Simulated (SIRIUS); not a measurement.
The system is MnSe.

```
Se Mn
1.0
     0.00000    2.73429    2.73429
     2.73429    0.00000    2.73429
     2.73429    2.73429    0.00000
Se Mn
1 1
Direct
  0.50000 0.50000 0.50000
  0.00000 0.00000 0.00000
```

The cell is a database's computed one.

```yaml
Program: SIRIUS 7.12.0
Task: single point
Functional: PBE
Potentials_or_basis: all-electron FP-LAPW
Cutoff: 183 eV
Basis: apw+lo standard
k_mesh: 8 × 8 × 8
Occupations: fermi-dirac, width 0.05 eV
Spin: collinear spin, ferromagnetic start
Starting_moments: "[0.0, 4.0] μB"
```

On this cell: largest force zero by symmetry; net moment 4.69 μB per cell; site moments Se +0.11; Mn +4.26 μB; band gap on the k mesh none (metal or under the smearing width).

The same run follows on a disturbed copy (atoms moved at random):

```xyz
2
Lattice="0.0000 2.7343 2.7343 2.7343 0.0000 2.7343 2.7343 2.7343 0.0000" Properties=species:S:1:pos:R:3 pbc="T T T"
Se    2.7714    2.7681    2.6930
Mn   -0.0101   -0.0433    0.0388
```

Task: What changes?

Result: The energy (extrapolated to zero smearing) moves by +8.0 meV/atom; largest force 0.272 eV/Å; net moment 4.69 μB per cell; site moments Se +0.11; Mn +4.26 μB; band gap on the k mesh none (metal or under the smearing width).

Forces on the atoms (eV/Å):
```
Se  -0.103 -0.174  0.182
Mn   0.091  0.151 -0.157
```


Caveats: a cell with one magnetic atom can't hold antiferromagnetic order, which such compounds often take; semilocal functionals often make such compounds metallic where correlation or magnetic order opens a gap, which also shifts bond lengths.

Cost: of two timed runs behind this (PBE single point; inputs of 2 atoms), the shorter needed 91 s of wall time and the longer 5.5 min, on one thread of Arm Neoverse V1. The hosts were shared, so the times are rough.
